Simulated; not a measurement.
# GdMnO3: what a guessed cell relaxes into, part 3 of 4

Where does this trial cell of GdMnO3 go when cell and atoms are let free?

DFT PBE, scalar-relativistic, plane waves, PAW. The steps go on from the part before.

**4. Full relaxation**

The end of the coarse run is made exact in the group found at a tolerance of 0.06 Å and reduced to its primitive cell.

File input.yaml:

```yaml
crystal:
  lattice:
    - [3.8334780899, 0.0, 0.0]
    - [0.0, 3.8334780899, 0.0]
    - [0.0, 0.0, 3.8334780899]
  atoms:
    - { symbol: Gd, position: [0.5, 0.5, 0.5], spin: 7.45 }
    - { symbol: Mn, position: [0.0, 0.0, 0.0], spin: 3.1 }
    - { symbol: O, position: [0.0, 0.5, 0.0] }
    - { symbol: O, position: [0.5, 0.0, 0.0] }
    - { symbol: O, position: [0.0, 0.0, 0.5] }
basis:
  ecutwfc: 420
kpoints:
  mp_grid: { grid: [10, 10, 10] }
hamiltonian:
  xc: pbe
scf:
  occupations: { method: gaussian, width: 0.1 }
output:
  forces: true
  stress: true
  eigenvalues: true
  populations: true
magnetization:
  spin_polarized: true
relax:
  adjacent_minimum: "off"
  f_tol: 0.01
  max_steps: 80
  cell: { stress_tol: 0.05 }
```

Launch:

```
dft run input.yaml --threads 1 --pin off --max-ram 2048MiB --backend cpu --events-out ev --progress --plain --runs-dir out
```

Output:

```text
Warning: RAYON_NUM_THREADS=1 ignored (pool sized by the plan → 1); use --threads N
Gd: projections on atomic orbitals take those of the free atom [Kr 4d10] 4f7 5s2 5p6 5d1 6s2, of charge +0.00 (hamiltonian.pseudopotentials.projection_atoms); the dataset's partial waves leave at most 2.5e-4 of an orbital's norm unspanned inside its sphere
Engine: dft, aarch64-unknown-linux-gnu
Pseudopotentials: kind: paw
Pseudopotential: Gd, paw, valence charge 18, recommended cutoff 420 eV (normal), Gd.paw
Pseudopotential: Mn, paw, valence charge 15, recommended cutoff 420 eV (normal), Mn.paw
Pseudopotential: O, paw, valence charge 6, recommended cutoff 420 eV (normal), O.paw
Functional definition: PBE
  parameter kappa = 0.804
  parameter beta = 0.06672455060314922
  exchange = pbe_x(kappa = kappa, mu = beta*pi^2/3)
  correlation = pbe_c(beta = beta)
Crystal: 5 atoms, lattice volume = 56.335 Å³
Basis set: ecut = 420 eV, 1141 PW (Γ), exchange–correlation on 54×54×54 points (8 copies of the dense FFT grid, shifted against one another)
Bands: 37, of which v1, the nominal top of the filled ones, is band 26 counted from 1 (25 counted from 0)
Symmetry: 48 space group operations
Space group: Pm-3m (ITA 221), of the structure as read, at distance tolerance 3.8e-5 Å
Magnetic group: BNS 221.92 (UNI 1594), of the structure as read, at distance tolerance 3.8e-5 Å
k-points: 56 of 1000
Non-local potential: Gd, projectors of the file, l = 0: 3, l = 1: 2, l = 2: 2, l = 3: 3
Non-local potential: Mn, projectors of the file, l = 0: 3, l = 1: 2, l = 2: 3, l = 3: 1
Non-local potential: O, projectors of the file, l = 0: 2, l = 1: 2, l = 2: 1
PAW form: soft (Blöchl's): semilocal exchange-correlation on the pseudo side does not see the compensation charge
PAW one-centre angular grid: Gd, 590 points (default); XC on 64 Gauss nodes
PAW one-centre angular grid: Mn, 590 points (default); XC on 64 Gauss nodes
PAW one-centre angular grid: O, 110 points (default); XC on 64 Gauss nodes
Initial density: superposition of atomic densities (chi_scale 0.1, normalization cell, long waves kept (reshape's long-wave potential 0.00 eV rms))
Starting moments: Σ|m| = 10.55 μB on 2 of 5 sites
Initial wavefunctions: pseudopotential atomic-orbital guess
Functional: x = pbe(κ = 0.804, μ = 0.2195149727645171), c = pbe(β = 0.06672455060314922)
SCF iter   1: F=—  HF=-14938.242535 eV  |F-HF|=—  |Δ(HF+E_count)|=         —  Δρ=6.05e-2 (↑6.05e-2 ↓4.21e-2)  dr2=4.15e0  dr2_m=4.31e-1  M=9.921 μB ∫|m|=10.062 μB  β_m=0.30  ethr=3.10e-3  ⟨swp⟩=5.3  Hψ=13717  notcnv=0
Mixer restart at iter 1: flushing history
preconditioner: auto → Kerker (q_TF=auto, 2.683 Å⁻¹)  [metal: Δε(μ)=0.017 eV  Ē_g=11.442 eV  σ=0.100 eV  W_gap=0.10  n_scr=18 (ndim 8)  ℏωp=31.7 eV  f_vac=0.000  D(μ)=8.90/eV (n_scr^D=146)]
spin=Collinear: Kerker preconditioning applied to the charge; magnetization (m = ρ↑ − ρ↓) channel mixes plain (no charge-response kernel on spin).
SCF iter   2: F=—  HF=-14937.816434 eV  |F-HF|=—  |Δ(HF+E_count)|=   4.26e-1  Δρ=3.85e-2 (↑3.85e-2 ↓2.43e-2)  dr2=1.17e0  dr2_m=2.53e-1  M=10.037 μB ∫|m|=10.150 μB  β_m=0.44  ethr=3.10e-3  ⟨swp⟩=2.6  Hψ=7385  notcnv=0  defer=356
SCF iter   3: F=—  HF=-14937.926438 eV  |F-HF|=—  |Δ(HF+E_count)|=   1.10e-1  Δρ=1.72e-2 (↑1.72e-2 ↓1.09e-2)  dr2=2.19e-1  dr2_m=5.61e-2  M=10.134 μB ∫|m|=10.232 μB  β_m=0.57  ethr=2.29e-3  ⟨swp⟩=2.1  Hψ=6264  notcnv=0  defer=354
SCF iter   4: F=—  HF=-14938.053660 eV  |F-HF|=—  |Δ(HF+E_count)|=         —  Δρ=8.37e-3 (↑7.30e-3 ↓8.37e-3)  dr2=7.95e-2  dr2_m=1.54e-2  M=10.299 μB ∫|m|=10.386 μB  β_m=0.57  ethr=4.29e-4  ⟨swp⟩=2.4  Hψ=8418  notcnv=0  defer=351
Mixer restart at iter 4: flushing history
SCF iter   5: F=—  HF=-14938.109219 eV  |F-HF|=—  |Δ(HF+E_count)|=   5.56e-2  Δρ=7.20e-3 (↑3.96e-3 ↓7.20e-3)  dr2=5.37e-2  dr2_m=8.42e-3  M=10.329 μB ∫|m|=10.413 μB  β_m=0.49  ethr=1.56e-4  ⟨swp⟩=2.0  Hψ=5654  notcnv=0  defer=349
SCF iter   6: F=—  HF=-14938.150084 eV  |F-HF|=—  |Δ(HF+E_count)|=   4.09e-2  Δρ=5.00e-3 (↑2.37e-3 ↓5.00e-3)  dr2=3.93e-2  dr2_m=2.68e-3  M=10.387 μB ∫|m|=10.467 μB  β_m=0.73  ethr=1.05e-4  ⟨swp⟩=2.1  Hψ=7976  notcnv=0  defer=331
SCF iter   7: F=—  HF=-14938.143405 eV  |F-HF|=—  |Δ(HF+E_count)|=   6.68e-3  Δρ=3.32e-3 (↑3.32e-3 ↓1.81e-3)  dr2=6.99e-3  dr2_m=1.05e-3  M=10.394 μB ∫|m|=10.475 μB  β_m=0.71  ethr=7.70e-5  ⟨swp⟩=2.4  Hψ=7881  notcnv=0  defer=319
SCF iter   8: F=—  HF=-14938.148720 eV  |F-HF|=—  |Δ(HF+E_count)|=   5.32e-3  Δρ=7.66e-4 (↑6.21e-4 ↓7.66e-4)  dr2=8.67e-4  dr2_m=3.69e-5  M=10.384 μB ∫|m|=10.467 μB  β_m=0.85  ethr=1.37e-5  ⟨swp⟩=2.1  Hψ=7987  notcnv=0  defer=321
SCF iter   9: F=—  HF=-14938.149806 eV  |F-HF|=—  |Δ(HF+E_count)|=   1.09e-3  Δρ=5.60e-4 (↑5.60e-4 ↓3.02e-4)  dr2=2.22e-4  dr2_m=3.73e-5  M=10.379 μB ∫|m|=10.463 μB  β_m=0.74  ethr=1.70e-6  ⟨swp⟩=2.0  Hψ=7713  notcnv=0  defer=321
SCF iter  10: F=—  HF=-14938.149769 eV  |F-HF|=—  |Δ(HF+E_count)|=   3.71e-5  Δρ=1.57e-4 (↑1.57e-4 ↓1.56e-4)  dr2=3.42e-5  dr2_m=4.12e-6  M=10.377 μB ∫|m|=10.461 μB  β_m=0.87  ethr=4.36e-7  ⟨swp⟩=2.0  Hψ=6630  notcnv=0  defer=321
SCF iter  11: F=—  HF=-14938.149360 eV  |F-HF|=—  |Δ(HF+E_count)|=   4.09e-4  Δρ=8.85e-5 (↑4.06e-5 ↓8.85e-5)  dr2=8.73e-6  dr2_m=5.70e-7  M=10.377 μB ∫|m|=10.461 μB  β_m=0.93  ethr=6.71e-8  ⟨swp⟩=2.0  Hψ=6456  notcnv=0  defer=321
SCF iter  12: F=—  HF=-14946.974433 eV  |F-HF|=—  |Δ(HF+E_count)|=         —  Δρ=3.25e-1 (↑3.25e-1 ↓3.11e-1)  dr2=1.01e-1  dr2_m=5.22e1  M=3.669 μB ∫|m|=9.898 μB  β_m=1.00  ethr=1.71e-8  ⟨swp⟩=2.1  Hψ=6592  notcnv=0  defer=321
Mixer restart at iter 12: flushing history
SCF iter  13: F=—  HF=-14938.336211 eV  |F-HF|=—  |Δ(HF+E_count)|=    8.64e0  Δρ=4.89e-2 (↑1.42e-2 ↓4.89e-2)  dr2=5.33e-1  dr2_m=4.95e-1  M=3.367 μB ∫|m|=10.363 μB  β_m=0.93  ethr=9.80e-5  ⟨swp⟩=3.3  Hψ=10207  notcnv=0  defer=322
SCF iter  14: F=—  HF=-14938.286682 eV  |F-HF|=—  |Δ(HF+E_count)|=   4.95e-2  Δρ=2.56e-2 (↑1.46e-2 ↓2.56e-2)  dr2=5.94e-1  dr2_m=1.94e-2  M=3.382 μB ∫|m|=10.293 μB  β_m=0.77  ethr=9.80e-5  ⟨swp⟩=3.4  Hψ=11035  notcnv=0  defer=272
SCF iter  15: F=—  HF=-14938.146492 eV  |F-HF|=—  |Δ(HF+E_count)|=   1.40e-1  Δρ=8.85e-3 (↑4.83e-3 ↓8.85e-3)  dr2=1.10e-2  dr2_m=2.17e-2  M=3.308 μB ∫|m|=10.408 μB  β_m=0.86  ethr=9.80e-5  ⟨swp⟩=3.0  Hψ=9602  notcnv=0  defer=269
SCF iter  16: F=—  HF=-14938.142388 eV  |F-HF|=—  |Δ(HF+E_count)|=   4.10e-3  Δρ=2.94e-3 (↑2.35e-3 ↓2.94e-3)  dr2=3.96e-3  dr2_m=2.48e-3  M=3.269 μB ∫|m|=10.426 μB  β_m=0.77  ethr=2.16e-5  ⟨swp⟩=2.3  Hψ=8337  notcnv=0  defer=274
SCF iter  17: F=—  HF=-14938.141090 eV  |F-HF|=—  |Δ(HF+E_count)|=   1.30e-3  Δρ=7.05e-4 (↑5.44e-4 ↓7.05e-4)  dr2=9.88e-4  dr2_m=7.29e-5  M=3.269 μB ∫|m|=10.428 μB  β_m=0.80  ethr=7.76e-6  ⟨swp⟩=2.0  Hψ=7466  notcnv=0  defer=280
SCF iter  18: F=—  HF=-14938.140734 eV  |F-HF|=—  |Δ(HF+E_count)|=   3.56e-4  Δρ=5.34e-4 (↑3.82e-4 ↓5.34e-4)  dr2=5.96e-4  dr2_m=2.23e-5  M=3.266 μB ∫|m|=10.426 μB  β_m=0.75  ethr=1.94e-6  ⟨swp⟩=2.1  Hψ=6366  notcnv=0  defer=280
SCF iter  19: F=—  HF=-14938.140630 eV  |F-HF|=—  |Δ(HF+E_count)|=         —  Δρ=3.13e-4 (↑1.24e-4 ↓3.13e-4)  dr2=7.28e-5  dr2_m=6.50e-6  M=3.268 μB ∫|m|=10.426 μB  ethr=1.17e-6  ⟨swp⟩=2.3  Hψ=6264  notcnv=0  defer=278
Mixer restart at iter 19: flushing history
SCF iter  20: F=—  HF=-14938.149363 eV  |F-HF|=—  |Δ(HF+E_count)|=         —  Δρ=2.31e-5 (↑2.31e-5 ↓2.18e-5)  dr2=6.61e-7  dr2_m=6.75e-8  M=10.377 μB ∫|m|=10.462 μB  β_m=0.75  ethr=1.71e-8  ⟨swp⟩=4.3  Hψ=8609  notcnv=0  defer=113
SCF iter  21: F=—  HF=-14938.149363 eV  |F-HF|=—  |Δ(HF+E_count)|=   2.04e-7  Δρ=1.54e-5 (↑8.37e-6 ↓1.54e-5)  dr2=2.75e-7  dr2_m=1.60e-8  M=10.377 μB ∫|m|=10.462 μB  β_m=0.83  ethr=1.30e-9  ⟨swp⟩=2.0  Hψ=7308  notcnv=0  defer=112
SCF iter  22: F=—  HF=-14938.149363 eV  |F-HF|=—  |Δ(HF+E_count)|=   1.02e-7  Δρ=7.78e-6 (↑6.31e-6 ↓7.78e-6)  dr2=8.15e-8  dr2_m=7.16e-9  M=10.377 μB ∫|m|=10.462 μB  β_m=0.91  ethr=5.38e-10  ⟨swp⟩=2.1  Hψ=6592  notcnv=0  defer=112
SCF iter  23: F=—  HF=-14938.149363 eV  |F-HF|=—  |Δ(HF+E_count)|=   2.03e-9  Δρ=7.33e-6 (↑7.33e-6 ↓3.27e-6)  dr2=4.29e-8  dr2_m=7.41e-9  M=10.377 μB ∫|m|=10.461 μB  β_m=0.75  ethr=1.60e-10  ⟨swp⟩=2.0  Hψ=6894  notcnv=0  defer=112
SCF iter  24: F=—  HF=-14938.149363 eV  |F-HF|=—  |Δ(HF+E_count)|=   1.79e-8  Δρ=1.72e-6 (↑1.72e-6 ↓1.58e-6)  dr2=2.84e-9  dr2_m=2.66e-10  M=10.377 μB ∫|m|=10.462 μB  β_m=0.87  ethr=8.42e-11  ⟨swp⟩=2.0  Hψ=6603  notcnv=0  defer=112
SCF iter  25: F=-14938.149363 eV  HF=-14938.149363 eV  |F-HF|=6.88e-8  |Δ(HF+E_count)|=   1.12e-8  Δρ=8.72e-6 (↑4.36e-6 ↓8.72e-6)  dr2=7.23e-8  dr2_m=9.78e-9  M=10.377 μB ∫|m|=10.462 μB  ethr=5.57e-12  ⟨swp⟩=6.3  Hψ=14424  notcnv=0
SCF 1 converged in 25 iterations: F = -14938.149363 eV  dr2 = 7.23e-8
relax step   1: F+E_penalty+E_count = -14938.14936332 eV  Δ(F+E_penalty+E_count) = +0.000e0 eV  max|allowed force component| = 4.015e-29 eV/Å  Δτ_max = 0.0000 Å  P = +0.199 GPa  Ω = 56.335 Å³  (25 SCF iters, dr2 threshold 1.00e-7 eV, accepted)
[... 18 lines left out ...]
relax step   2: F+E_penalty+E_count = -14938.14920434 eV  Δ(F+E_penalty+E_count) = +1.590e-4 eV  max|allowed force component| = 5.033e-29 eV/Å  Δτ_max = 0.0000 Å  P = +0.077 GPa  Ω = 56.382 Å³  energy of the carried Pulay correction = -1.993e-4 eV  (10 SCF iters, dr2 threshold 9.87e-8 eV, accepted)
[... 16 lines left out ...]
relax step   3: F+E_penalty+E_count = -14938.14908515 eV  Δ(F+E_penalty+E_count) = +1.192e-4 eV  max|allowed force component| = 1.004e-29 eV/Å  Δτ_max = 0.0000 Å  P = -0.000 GPa  Ω = 56.412 Å³  energy of the carried Pulay correction = -3.257e-4 eV  (11 SCF iters, dr2 threshold 1.48e-8 eV, accepted)
[... 23 lines left out ...]
relax step   4: F+E_penalty+E_count = -14938.14951034 eV  Δ(F+E_penalty+E_count) = -4.252e-4 eV  max|allowed force component| = 4.139e-29 eV/Å  Δτ_max = 0.0000 Å  P = +0.010 GPa  Ω = 56.412 Å³  stress off target by 9.98e-3 GPa  SCF on the basis re-selected at this cell (its energy is not comparable with the rows above)  (16 SCF iters)
basis re-selected at this cell: Δ(F+E_penalty+E_count) = -4.252e-4 eV, ΔP = +0.010 GPa vs the last step (what re-selecting the basis moved, of the pressure what is left beyond the Pulay correction that the steps carried, after the strain that the cell walked since its last selection, with what the two solves' SCF thresholds leave and, on support functions, any second-order correction that the steps lacked; it is no measure of the basis error at this ecutwfc). This SCF's stress stands 9.98e-3 GPa from its target on what of the cell is left free (relax.cell.stress_tol is 5.00e-2 GPa) and its largest allowed force component is 4.14e-29 eV/Å (relax.f_tol is 1.00e-2 eV/Å): within both
SCF converged after 16 iterations
Magnetization: 10.3850 μB (30.6925 up, 20.3075 down)
Absolute magnetization: 10.4790 μB (∫|ρ↑−ρ↓|, with the PAW one-centre terms)
Spin contamination: 0.0381 ħ² per cell (⟨S²⟩ above its minimum at these occupations)
Per-site moments (μB) at R_I (Å): [(6.789166786369207, 1.1186615125191706), (2.8506611388299135, 0.7910131413547054), (0.056364904766700516, 0.7910131413547054), (0.056364904766701016, 0.7910131413547054), (0.056364904766701064, 0.7910131413547054)]
Free energy (F): -14938.149510 eV
Harris-Foulkes:  -14938.149510 eV  (|F-HF|=0.00e0)
Internal energy: -14938.135568 eV  (E = F + TS)
E sigma→0 (E₀):  -14938.142539 eV
Entropy (-TS):   -0.013942 eV (-2.788 meV/atom)
Fermi energy:    15.195526 eV
--- Per-component energies (eV) ---
  E_band       = -150.519433
  E_kinetic    = 1224.104558
  E_local      = -4529.133161  (includes V_loc(G=0)·N_el)
  E_nonlocal   = 684.833223
  E_hartree    = 1830.142041
  E_xc         = -567.221916
  E_vxc        = -679.691831  (∫ρ·V_xc dr)
  E_paw        = -8226.355013  (= ΣΔE_a)
  E_vpaw       = -510.923634  (= ΣTr[D̂ρ^β])
  E_aug_tail   = 0.007281  (compensation charges beyond the density's cutoff)
  E_ewald      = -5354.512580
  E_smearing   = -0.013942  (= −TS)
  E_closure    = 0.000000  (closes the sum)
  Σ components = -14938.149510   (vs F -14938.149510, Δ=0.00e0)
--- Forces (eV/Å), atoms counted from 1 ---
  atom   1  Gd     0.00000000     0.00000000     0.00000000
  atom   2  Mn     0.00000000    -0.00000000    -0.00000000
  atom   3  O      0.00000000    -0.00000000     0.00000000
  atom   4  O     -0.00000000     0.00000000     0.00000000
  atom   5  O     -0.00000000     0.00000000    -0.00000000
  max |Σ_I F_I| component: 4.55e-29 eV/Å
--- Stress (GPa, compression-positive) ---
        0.009982      -0.000000       0.000000
       -0.000000       0.009982       0.000000
        0.000000       0.000000       0.009982
  P = ⅓ Tr σ = 0.0100 GPa (0.100 kbar)
--- Band table (eV; the first three rows and the last of 112) ---
  k-point 0 ↑: bands = ["-66.8522", "-35.5960", "-35.5960", "-35.5960", "-30.5172", "-7.8758", "-7.8758", "-7.8758", "-5.3206", "-3.7659", "-3.7659", "8.8527", "8.8527", "8.8527", "9.9950", "9.9950", "9.9950", "10.4521", "10.4521", "10.4521", "10.4744", "11.7762", "11.7762", "11.7762", "11.7812", "11.7812", "11.7812", "12.2907", "12.2907", "12.2907", "13.7902", "13.7902", "15.8715", "15.8715", "17.7854", "18.3422", "18.3422"]
[... 3 lines left out ...]
--- Relaxed structure (3 steps of the walk, 3 accepted, 1 SCFs on fresh bases) ---
  F+E_penalty+E_count = -14938.14951034 eV   max|allowed force component| = 4.139e-29 eV/Å   (the final SCF, on the basis selected at the relaxed cell)
  cell:  # Å, volume = 56.4117 Å³
    - [3.835215230810693, -6.419766481290787e-35, -1.6049416203226965e-35]
    - [-6.419766481290787e-35, 3.835215230810693, 0.0]
    - [-3.209883240645393e-35, 0.0, 3.835215230810693]
  atoms:
    - { symbol: Gd, position: [0.49999999999999994, 0.49999999999999994, 0.49999999999999994] }
    - { symbol: Mn, position: [1.1243434530314334e-38, -5.00843890632505e-39, -1.8398346725911314e-39] }
    - { symbol: O, position: [1.2265565313518279e-38, 0.49999999999999994, -2.861965120715195e-39] }
    - { symbol: O, position: [0.49999999999999994, -1.942047883706798e-39, 4.2929476658416953e-39] }
    - { symbol: O, position: [2.657539088663338e-38, -4.4973737569897686e-39, 0.49999999999999994] }
--- Löwdin populations: 5 sites ---
  site symbol       q [e]    m [muB]
     0     Gd     16.9455     6.9021
     1     Mn     13.7174     3.1981
     2      O      6.7265     0.0896
     3      O      6.7265     0.0896
     4      O      6.7265     0.0896
  spilling = 0.003094 (of n_electrons = 51.000000)
```

It took 3.1 min on 1 thread of Arm Neoverse N1, shared host; peak memory 0.56 GiB.

Step by step:

| step | E - E(step 1) (eV/cell) | largest force component (eV/Å) | pressure (GPa) | volume (Å³) |
| --- | --- | --- | --- | --- |
| 1 | 0.0000 | 0.0000 | 0.20 | 56.34 |
| 2 | 0.0002 | 0.0000 | 0.08 | 56.38 |
| 3 | 0.0003 | 0.0000 | 0.00 | 56.41 |
| 4 | -0.0001 | 0.0000 | 0.01 | 56.41 |

Step 1 is the start. Step 4 repeats the geometry before it on a plane-wave basis chosen anew for that cell, so its energy need not be comparable with the rows above.

|  | before | after | change |
| --- | --- | --- | --- |
| a (Å) | 3.833 | 3.835 | 0.0 % |
| b (Å) | 3.833 | 3.835 | 0.0 % |
| c (Å) | 3.833 | 3.835 | 0.0 % |
| volume (Å³/atom) | 11.27 | 11.28 | +0.1 % |
| shortest distance (Å) | 1.917 | 1.918 | 0.0 % |
| space group (0.01 Å) | Pm-3m | Pm-3m | same |

Forces and stress were held to the start's 48 operations: a distortion of lower symmetry was not tested.

By site:

```csv
atom,moment in the atom's sphere (μB),Löwdin electrons
Gd1,6.79,16.95
Mn2,2.85,13.72
O3,0.06,6.73
O4,0.06,6.73
O5,0.06,6.73
```

The Löwdin counts miss 0.16 of the 51 electrons, which the atomic orbitals do not span, so they are no charges.

[end of part 3 of 4]
